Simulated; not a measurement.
# CrMoO4: magnetic order and moments

Aim, for CrMoO4: sweep the held total moment.

Computed with an electronic-structure code (DFT PBEsol, scalar-relativistic, plane waves, PAW, unless a step's input says otherwise).

### 1 The system as given

It takes space group Cmmm (No. 65, orthorhombic). The conventional cell has a = 6.445 Å, b = 6.665 Å, c = 2.912 Å, α = 90.00°, β = 90.00°, γ = 90.00°. Around Cr (site symmetry mmm) lie 6 O at 1.96 Å. Mo (site symmetry mmm) has 6 O at 1.91 to 2.00 Å as nearest neighbours. O (site symmetry 2mm) is surrounded by 1 Mo at 1.91 Å and 2 Cr at 1.96 Å. Around O (site symmetry m2m) lie 1 Cr at 1.96 Å and 2 Mo at 2.00 Å.

Coordinates:

```cif
data_structure
_symmetry_space_group_name_H-M 'Cmmm'
_symmetry_Int_Tables_number 65
_cell_length_a 6.4455
_cell_length_b 6.6649
_cell_length_c 2.9124
_cell_angle_alpha 90.000
_cell_angle_beta 90.000
_cell_angle_gamma 90.000
_cell_volume 125.11
loop_
_atom_site_label
_atom_site_type_symbol
_atom_site_symmetry_multiplicity
_atom_site_Wyckoff_symbol
_atom_site_fract_x
_atom_site_fract_y
_atom_site_fract_z
_atom_site_occupancy
Cr1 Cr 2 a 0.00000 0.00000 0.00000 1
Mo1 Mo 2 c 0.50000 0.00000 0.50000 1
O1 O 4 h 0.20415 0.00000 0.50000 1
O2 O 4 i 0.50000 0.20521 0.00000 1
```

Source of the structure: the Materials Project (structure only). It is taken as it stands there.

### 2 The base input

input.yaml

```yaml
crystal:
  lattice:
    - [3.2227301523, -3.3324536903, 0.0]
    - [3.2227301523, 3.3324536903, 0.0]
    - [0.0, 0.0, 2.91244789]
  atoms:
    - { symbol: Cr, position: [0.0, 0.0, 0.0], spin: 2.45 }
    - { symbol: Mo, position: [0.5, 0.5, 0.5], spin: 0.21 }
    - { symbol: O, position: [0.20414779, 0.20414779, 0.5] }
    - { symbol: O, position: [0.79585221, 0.79585221, 0.5] }
    - { symbol: O, position: [0.29479298, 0.70520702, 0.0] }
    - { symbol: O, position: [0.70520702, 0.29479298, 0.0] }
basis:
  ecutwfc: 420
kpoints:
  mp_grid: { grid: [8, 8, 12] }
hamiltonian:
  xc: pbesol
scf:
  occupations: { method: gaussian, width: 0.1 }
output:
  forces: true
  stress: true
  eigenvalues: true
  populations: true
  write_density: true
  write_potential: true
  elf: true
  volumetric_format: npy
magnetization:
  spin_polarized: true
```

Its results, from an earlier run: -1748.6231 eV/atom at zero smearing, pressure -3.46 GPa, largest force 0.531 eV/Å, no gap on the mesh, site moments Cr +2.24, Mo +0.26 μB, in 13 SCF cycles and 65 s.

### 3 Held total moment set to 0 μB

input.yaml

```yaml
crystal:
  lattice:
    - [3.2227301523, -3.3324536903, 0.0]
    - [3.2227301523, 3.3324536903, 0.0]
    - [0.0, 0.0, 2.91244789]
  atoms:
    - { symbol: Cr, position: [0.0, 0.0, 0.0] }
    - { symbol: Mo, position: [0.5, 0.5, 0.5] }
    - { symbol: O, position: [0.20414779, 0.20414779, 0.5] }
    - { symbol: O, position: [0.79585221, 0.79585221, 0.5] }
    - { symbol: O, position: [0.29479298, 0.70520702, 0.0] }
    - { symbol: O, position: [0.70520702, 0.29479298, 0.0] }
basis:
  ecutwfc: 420
kpoints:
  mp_grid: { grid: [8, 8, 12] }
hamiltonian:
  xc: pbesol
scf:
  occupations: { method: gaussian, width: 0.1 }
  lower_state_search: "off"
output:
  forces: true
  stress: true
  eigenvalues: true
magnetization:
  spin_polarized: true
  initial_magnetization: 0.0
  spin_locking: { lock_magnetization: hard }
```

On the command line:

```sh
$ dft run input.yaml --threads 1 --pin off --max-ram 2560MiB --backend cpu --events-out ev --progress --plain --runs-dir out
```

The program printed, shortened:

```text
Warning: output.stress: scf.convergence.dr2_threshold = 1e-7 eV (the SCF's general default) is looser than the 6e-10 eV advised for a printed stress (1e-10 eV for each atom of the cell: 6). What an SCF threshold leaves in a stress goes as its square root, and in the free energy as the [...]
Warning: RAYON_NUM_THREADS=1 ignored (pool sized by the plan → 1); use --threads N
[...]
Pseudopotentials: kind: paw
Pseudopotential: Cr, paw, valence charge 14, recommended cutoff 420 eV (normal), Cr.paw
Pseudopotential: Mo, paw, valence charge 14, recommended cutoff 420 eV (normal), Mo.paw
Pseudopotential: O, paw, valence charge 6, recommended cutoff 420 eV (normal), O.paw
Functional definition: PBEsol
[...]
Crystal: 6 atoms, lattice volume = 62.557 Å³
Basis set: ecut = 420 eV, 1217 PW (Γ), exchange–correlation on 64×64×40 points (8 copies of the dense FFT grid, shifted against one another)
Bands: 32, of which v1, the nominal top of the filled ones, is band 26 counted from 1 (25 counted from 0)
Symmetry: 8 space group operations
Space group: Cmmm (ITA 65), of the structure as read, at distance tolerance 4.0e-5 Å
k-points: 147 of 768
[...]
SCF iter   1: F=—  HF=-10494.554354 eV  |F-HF|=—  |Δ(HF+E_count)|=         —  Δρ=8.25e-2 (↑8.25e-2 ↓8.25e-2)  dr2=3.57e1  dr2_m=0.00e0  M=0.000 μB ∫|m|=0.000 μB  β_m=0.30  ethr=3.10e-3  ⟨swp⟩=5.8  Hψ=16758  notcnv=0
[...]
spin=Collinear: Kerker preconditioning applied to the charge; magnetization (m = ρ↑ − ρ↓) channel mixes plain (no charge-response kernel on spin).
[...]
SCF iter  15: F=-10490.923176 eV  HF=-10490.923176 eV  |F-HF|=4.04e-8  |Δ(HF+E_count)|=  3.67e-10  Δρ=3.86e-6 (↑3.86e-6 ↓3.86e-6)  dr2=4.43e-8  dr2_m=0.00e0  M=0.000 μB ∫|m|=0.000 μB  ethr=1.92e-10  ⟨swp⟩=6.4  Hψ=14150  notcnv=0
the search or the solves at the SCF's close seem to have found levels that the self-consistency loop had missed (the run counts 2). By its estimate they hold under 1e-12 electrons; where the run keeps them, the occupations were computed again with them
[...]
SCF converged after 15 iterations
Stability checked in part: among states of this total moment the steps that led to this state did not find it unstable. No probe was made; neither looks for a lower state of another moment (fixed_total_moment; see scf.lower_state_search)
Magnetization: 0.0000 μB (26.0000 up, 26.0000 down)
Absolute magnetization: 0.0000 μB (∫|ρ↑−ρ↓|)
Spin contamination: 0.0000 ħ² per cell (⟨S²⟩ above its minimum at these occupations)
Per-site moments (μB) at R_I (Å): [(0.0, 0.8095923339345094), (0.0, 0.7865977661780628), (0.0, 0.7865977661780631), (0.0, 0.7865977661780628), (0.0, 0.8104667621123156), (0.0, 0.8104667621123156)]
Free energy (F): -10490.923176 eV
[...]
E sigma→0 (E₀):  -10490.907308 eV
Entropy (-TS):   -0.031736 eV (-5.289 meV/atom)
Fermi energy:    11.941789 (↑ 11.941789, ↓ 11.941789) eV
[...]
--- Forces (eV/Å), atoms counted from 1 ---
  atom   1  Cr    -0.00000000     0.00000000     0.00000000
  atom   2  Mo     0.00000000     0.00000000     0.00000000
  atom   3  O     -1.09411238     0.00000000     0.00000000
  atom   4  O      1.09411238     0.00000000     0.00000000
  atom   5  O      0.00000000     1.08087446     0.00000000
  atom   6  O      0.00000000    -1.08087446     0.00000000
[...]
--- Stress (GPa, compression-positive) ---
        2.267133       0.000000       0.000000
        0.000000      -8.956815       0.000000
        0.000000       0.000000     -20.034331
  P = ⅓ Tr σ = -8.9080 GPa (-89.080 kbar)
--- Band table (eV; the first three rows and the last of 294) ---
[...]
```

Wall time 30 s (1 thread of Arm Neoverse V1, shared host); peak memory 0.58 GiB.

This run gives -1748.4846 eV/atom at zero smearing, pressure -8.91 GPa, largest force 1.094 eV/Å and no gap on the mesh. The log warns that no starting moments were given.

### 4 Held total moment set to 1 μB

Changes to input.yaml since step 3:

```diff
@@ -27,3 +27,3 @@
   spin_polarized: true
-  initial_magnetization: 0.0
+  initial_magnetization: 1.0
   spin_locking: { lock_magnetization: hard }
```

On the command line:

```sh
$ dft run input.yaml --threads 1 --pin off --max-ram 2560MiB --backend cpu --events-out ev --progress --plain --runs-dir out
```

The program printed, shortened:

```text
[...]
SCF converged after 17 iterations
Stability checked in part: among states of this total moment the steps that led to this state did not find it unstable. No probe was made; neither looks for a lower state of another moment (fixed_total_moment; see scf.lower_state_search)
an eigenvalue changed by more than its tolerance at an iteration that met the thresholds in force, so the SCF went on 1 time: the last check found none over its tolerance
Magnetization: 1.0000 μB (26.5000 up, 25.5000 down)
Absolute magnetization: 2.7300 μB (∫|ρ↑−ρ↓|, with the PAW one-centre terms)
Spin contamination: 0.8125 ħ² per cell (⟨S²⟩ above its minimum at these occupations)
Per-site moments (μB) at R_I (Å): [(1.5353365885139643, 0.8095923339345094), (-0.3957964338688748, 0.7865977661780628), (-0.01694713482834223, 0.7865977661780631), (-0.016947134828342154, 0.7865977661780628), (-0.04665363834666326, 0.8104667621123156), (-0.04665363834666328, 0.8104667621123156)]
Free energy (F): -10491.255962 eV
[...]
E sigma→0 (E₀):  -10491.246697 eV
Entropy (-TS):   -0.018531 eV (-3.089 meV/atom)
Fermi energy:    11.877541 (↑ 11.497901, ↓ 12.257182) eV
[...]
--- Forces (eV/Å), atoms counted from 1 ---
  atom   1  Cr     0.00000000     0.00000000     0.00000000
  atom   2  Mo    -0.00000000     0.00000000     0.00000000
  atom   3  O     -1.82156580     0.00000000     0.00000000
  atom   4  O      1.82156580     0.00000000     0.00000000
  atom   5  O      0.00000000     0.71515924     0.00000000
  atom   6  O      0.00000000    -0.71515924     0.00000000
[...]
--- Stress (GPa, compression-positive) ---
        1.554894       0.000000       0.000000
        0.000000      -8.173642       0.000000
        0.000000       0.000000      -9.102073
  P = ⅓ Tr σ = -5.2403 GPa (-52.403 kbar)
--- Band table (eV; the first three rows and the last of 294) ---
[...]
```

Run time: 67 s. Hardware: 1 thread of Arm Neoverse V1, shared host; peak memory 0.64 GiB.

This run gives -1748.5411 eV/atom at zero smearing, pressure -5.24 GPa, largest force 1.822 eV/Å and no gap on the mesh. Site moments in spheres: Cr +1.54, Mo -0.40 μB; cell moment 1.00 μB.

### 5 Held total moment set to 2 μB

Changes to input.yaml since step 4:

```diff
@@ -27,3 +27,3 @@
   spin_polarized: true
-  initial_magnetization: 1.0
+  initial_magnetization: 2.0
   spin_locking: { lock_magnetization: hard }
```

On the command line:

```sh
$ dft run input.yaml --threads 1 --pin off --max-ram 2560MiB --backend cpu --events-out ev --progress --plain --runs-dir out
```

The program printed, shortened:

```text
Warning: output.stress: scf.convergence.dr2_threshold = 1e-7 eV (the SCF's general default) is looser than the 6e-10 eV advised for a printed stress (1e-10 eV for each atom of the cell: 6). What an SCF threshold leaves in a stress goes as its square root, and in the free energy as the [...]
Warning: RAYON_NUM_THREADS=1 ignored (pool sized by the plan → 1); use --threads N
[...]
[... 5 set-up lines as earlier in the session ...]
[...]
Crystal: 6 atoms, lattice volume = 62.557 Å³
Basis set: ecut = 420 eV, 1217 PW (Γ), exchange–correlation on 64×64×40 points (8 copies of the dense FFT grid, shifted against one another)
Bands: 33, of which v1, the nominal top of the filled ones, is band 26 counted from 1 (25 counted from 0)
[... 1 set-up line as earlier in the session ...]
[...]
Spin contamination: 0.4638 ħ² per cell (⟨S²⟩ above its minimum at these occupations)
Per-site moments (μB) at R_I (Å): [(1.964504998871583, 0.8095923339345094), (-0.1841613206511211, 0.7865977661780628), (-0.0038782288850092283, 0.7865977661780631), (-0.0038782288850090687, 0.7865977661780628), (-0.031803359295265114, 0.8104667621123156), (-0.03180335929526526, 0.8104667621123156)]
Free energy (F): -10491.569418 eV
[...]
E sigma→0 (E₀):  -10491.560874 eV
Entropy (-TS):   -0.017087 eV (-2.848 meV/atom)
Fermi energy:    11.914886 (↑ 11.685299, ↓ 12.144474) eV
[...]
--- Forces (eV/Å), atoms counted from 1 ---
  atom   1  Cr    -0.00000000     0.00000000     0.00000000
  atom   2  Mo     0.00000000     0.00000000     0.00000000
  atom   3  O     -1.19610166     0.00000000     0.00000000
  atom   4  O      1.19610166     0.00000000     0.00000000
  atom   5  O      0.00000000     0.51816619     0.00000000
  atom   6  O      0.00000000    -0.51816619     0.00000000
[...]
--- Stress (GPa, compression-positive) ---
       -0.009335       0.000000       0.000000
        0.000000      -5.618395       0.000000
        0.000000       0.000000      -8.169279
  P = ⅓ Tr σ = -4.5990 GPa (-45.990 kbar)
--- Band table (eV; the first three rows and the last of 294) ---
[...]
```

Run time: 49 s. Hardware: 1 thread of Arm Neoverse V1, shared host; peak memory 0.63 GiB.

Result: -1748.5935 eV/atom at zero smearing, pressure -4.60 GPa, largest force 1.196 eV/Å and no gap on the mesh. Site moments in spheres: Cr +1.96, Mo -0.18 μB; cell moment 2.00 μB.

### 6 Held total moment set to 3 μB

Changes to input.yaml since step 5:

```diff
@@ -27,3 +27,3 @@
   spin_polarized: true
-  initial_magnetization: 2.0
+  initial_magnetization: 3.0
   spin_locking: { lock_magnetization: hard }
```

On the command line:

```sh
$ dft run input.yaml --threads 1 --pin off --max-ram 2560MiB --backend cpu --events-out ev --progress --plain --runs-dir out
```

The program printed, shortened:

```text
Warning: output.stress: scf.convergence.dr2_threshold = 1e-7 eV (the SCF's general default) is looser than the 6e-10 eV advised for a printed stress (1e-10 eV for each atom of the cell: 6). What an SCF threshold leaves in a stress goes as its square root, and in the free energy as the [...]
Warning: RAYON_NUM_THREADS=1 ignored (pool sized by the plan → 1); use --threads N
[...]
[... 5 set-up lines as earlier in the session ...]
[...]
Crystal: 6 atoms, lattice volume = 62.557 Å³
Basis set: ecut = 420 eV, 1217 PW (Γ), exchange–correlation on 64×64×40 points (8 copies of the dense FFT grid, shifted against one another)
Bands: 34, of which v1, the nominal top of the filled ones, is band 26 counted from 1 (25 counted from 0)
[... 1 set-up line as earlier in the session ...]
[...]
Spin contamination: 0.0672 ħ² per cell (⟨S²⟩ above its minimum at these occupations)
Per-site moments (μB) at R_I (Å): [(2.208900039537806, 0.8095923339345094), (0.15892654150064905, 0.7865977661780628), (0.004602352762889464, 0.7865977661780631), (0.00460235276288957, 0.7865977661780628), (-0.012777150378087649, 0.8104667621123156), (-0.012777150378087554, 0.8104667621123156)]
Free energy (F): -10491.733666 eV
[...]
E sigma→0 (E₀):  -10491.727588 eV
Entropy (-TS):   -0.012157 eV (-2.026 meV/atom)
Fermi energy:    12.039583 (↑ 11.973600, ↓ 12.105567) eV
[...]
--- Forces (eV/Å), atoms counted from 1 ---
  atom   1  Cr    -0.00000000     0.00000000     0.00000000
  atom   2  Mo    -0.00000000     0.00000000     0.00000000
  atom   3  O     -0.58090206     0.00000000     0.00000000
  atom   4  O      0.58090206     0.00000000     0.00000000
  atom   5  O      0.00000000     0.36619950     0.00000000
  atom   6  O      0.00000000    -0.36619950     0.00000000
[...]
--- Stress (GPa, compression-positive) ---
       -1.656067       0.000000       0.000000
        0.000000      -3.475654       0.000000
        0.000000       0.000000      -6.151274
  P = ⅓ Tr σ = -3.7610 GPa (-37.610 kbar)
--- Band table (eV; the first three rows and the last of 294) ---
[...]
```

Run time: 59 s. Hardware: 1 thread of Arm Neoverse V1, shared host; peak memory 0.64 GiB.

Result: -1748.6213 eV/atom at zero smearing, pressure -3.76 GPa, largest force 0.581 eV/Å and no gap on the mesh. Site moments in spheres: Cr +2.21, Mo +0.16 μB; cell moment 3.00 μB.

### 7 Held total moment: 4 μB

Changes to input.yaml since step 6:

```diff
@@ -27,3 +27,3 @@
   spin_polarized: true
-  initial_magnetization: 3.0
+  initial_magnetization: 4.0
   spin_locking: { lock_magnetization: hard }
```

On the command line:

```sh
$ dft run input.yaml --threads 1 --pin off --max-ram 2560MiB --backend cpu --events-out ev --progress --plain --runs-dir out
```

The program printed, shortened:

```text
Warning: output.stress: scf.convergence.dr2_threshold = 1e-7 eV (the SCF's general default) is looser than the 6e-10 eV advised for a printed stress (1e-10 eV for each atom of the cell: 6). What an SCF threshold leaves in a stress goes as its square root, and in the free energy as the [...]
Warning: RAYON_NUM_THREADS=1 ignored (pool sized by the plan → 1); use --threads N
[...]
[... 5 set-up lines as earlier in the session ...]
[...]
Crystal: 6 atoms, lattice volume = 62.557 Å³
Basis set: ecut = 420 eV, 1217 PW (Γ), exchange–correlation on 64×64×40 points (8 copies of the dense FFT grid, shifted against one another)
Bands: 34, of which v1, the nominal top of the filled ones, is band 26 counted from 1 (25 counted from 0)
[... 1 set-up line as earlier in the session ...]
[...]
Spin contamination: 0.0275 ħ² per cell (⟨S²⟩ above its minimum at these occupations)
Per-site moments (μB) at R_I (Å): [(2.3092886809307607, 0.8095923339345094), (0.5682159356557046, 0.7865977661780628), (-0.0025383922719027178, 0.7865977661780631), (-0.002538392271902647, 0.7865977661780628), (0.05150136112741503, 0.8104667621123156), (0.05150136112741492, 0.8104667621123156)]
Free energy (F): -10491.550283 eV
[...]
E sigma→0 (E₀):  -10491.547725 eV
Entropy (-TS):   -0.005117 eV (-0.853 meV/atom)
Fermi energy:    11.654331 (↑ 12.220897, ↓ 10.642537) eV
[...]
--- Forces (eV/Å), atoms counted from 1 ---
  atom   1  Cr     0.00000000     0.00000000     0.00000000
  atom   2  Mo    -0.00000000     0.00000000     0.00000000
  atom   3  O     -0.59280369     0.00000000     0.00000000
  atom   4  O      0.59280369     0.00000000     0.00000000
  atom   5  O      0.00000000    -0.32770280     0.00000000
  atom   6  O      0.00000000     0.32770280     0.00000000
[...]
--- Stress (GPa, compression-positive) ---
       -1.082010       0.000000       0.000000
        0.000000      -5.071427       0.000000
        0.000000       0.000000       0.875219
  P = ⅓ Tr σ = -1.7594 GPa (-17.594 kbar)
--- Band table (eV; the first three rows and the last of 294) ---
[...]
```

Run time: 45 s. Hardware: 1 thread of Arm Neoverse V1, shared host; peak memory 0.63 GiB.

Read-out: -1748.5913 eV/atom at zero smearing, pressure -1.76 GPa, largest force 0.593 eV/Å and no gap on the mesh. Site moments in spheres: Cr +2.31, Mo +0.57, O +0.05 (×2) μB; cell moment 4.00 μB.

### 8 Held total moment set to 5 μB

Changes to input.yaml since step 7:

```diff
@@ -27,3 +27,3 @@
   spin_polarized: true
-  initial_magnetization: 4.0
+  initial_magnetization: 5.0
   spin_locking: { lock_magnetization: hard }
```

On the command line:

```sh
$ dft run input.yaml --threads 1 --pin off --max-ram 2560MiB --backend cpu --events-out ev --progress --plain --runs-dir out
```

The program printed, shortened:

```text
Warning: output.stress: scf.convergence.dr2_threshold = 1e-7 eV (the SCF's general default) is looser than the 6e-10 eV advised for a printed stress (1e-10 eV for each atom of the cell: 6). What an SCF threshold leaves in a stress goes as its square root, and in the free energy as the [...]
Warning: RAYON_NUM_THREADS=1 ignored (pool sized by the plan → 1); use --threads N
[...]
[... 5 set-up lines as earlier in the session ...]
[...]
Crystal: 6 atoms, lattice volume = 62.557 Å³
Basis set: ecut = 420 eV, 1217 PW (Γ), exchange–correlation on 64×64×40 points (8 copies of the dense FFT grid, shifted against one another)
Bands: 35, of which v1, the nominal top of the filled ones, is band 26 counted from 1 (25 counted from 0)
[... 1 set-up line as earlier in the session ...]
[...]
Spin contamination: 0.0180 ħ² per cell (⟨S²⟩ above its minimum at these occupations)
Per-site moments (μB) at R_I (Å): [(2.3749223381270297, 0.8095923339345094), (0.7200490404884268, 0.7865977661780628), (0.13031001823797084, 0.7865977661780631), (0.13031001823797095, 0.7865977661780628), (0.1989126958108657, 0.8104667621123156), (0.1989126958108656, 0.8104667621123156)]
Free energy (F): -10490.136172 eV
[...]
E sigma→0 (E₀):  -10490.127361 eV
Entropy (-TS):   -0.017623 eV (-2.937 meV/atom)
Fermi energy:    11.025302 (↑ 12.665548, ↓ 9.385056) eV
[...]
--- Forces (eV/Å), atoms counted from 1 ---
  atom   1  Cr    -0.00000000     0.00000000     0.00000000
  atom   2  Mo     0.00000000     0.00000000     0.00000000
  atom   3  O     -0.95124369     0.00000000     0.00000000
  atom   4  O      0.95124369     0.00000000     0.00000000
  atom   5  O      0.00000000     0.26948580     0.00000000
  atom   6  O      0.00000000    -0.26948580     0.00000000
[...]
--- Stress (GPa, compression-positive) ---
        6.303007       0.000000       0.000000
        0.000000       1.087011       0.000000
        0.000000       0.000000       7.064745
  P = ⅓ Tr σ = 4.8183 GPa (48.183 kbar)
--- Band table (eV; the first three rows and the last of 294) ---
[...]
```

Wall time 43 s (1 thread of Arm Neoverse V1, shared host); peak memory 0.64 GiB.

Result: -1748.3546 eV/atom at zero smearing, pressure 4.82 GPa, largest force 0.951 eV/Å and no gap on the mesh. Site moments in spheres: Cr +2.37, Mo +0.72, O +0.13 (×2), O +0.20 (×2) μB; cell moment 5.00 μB.

[end of part 1 of 2]
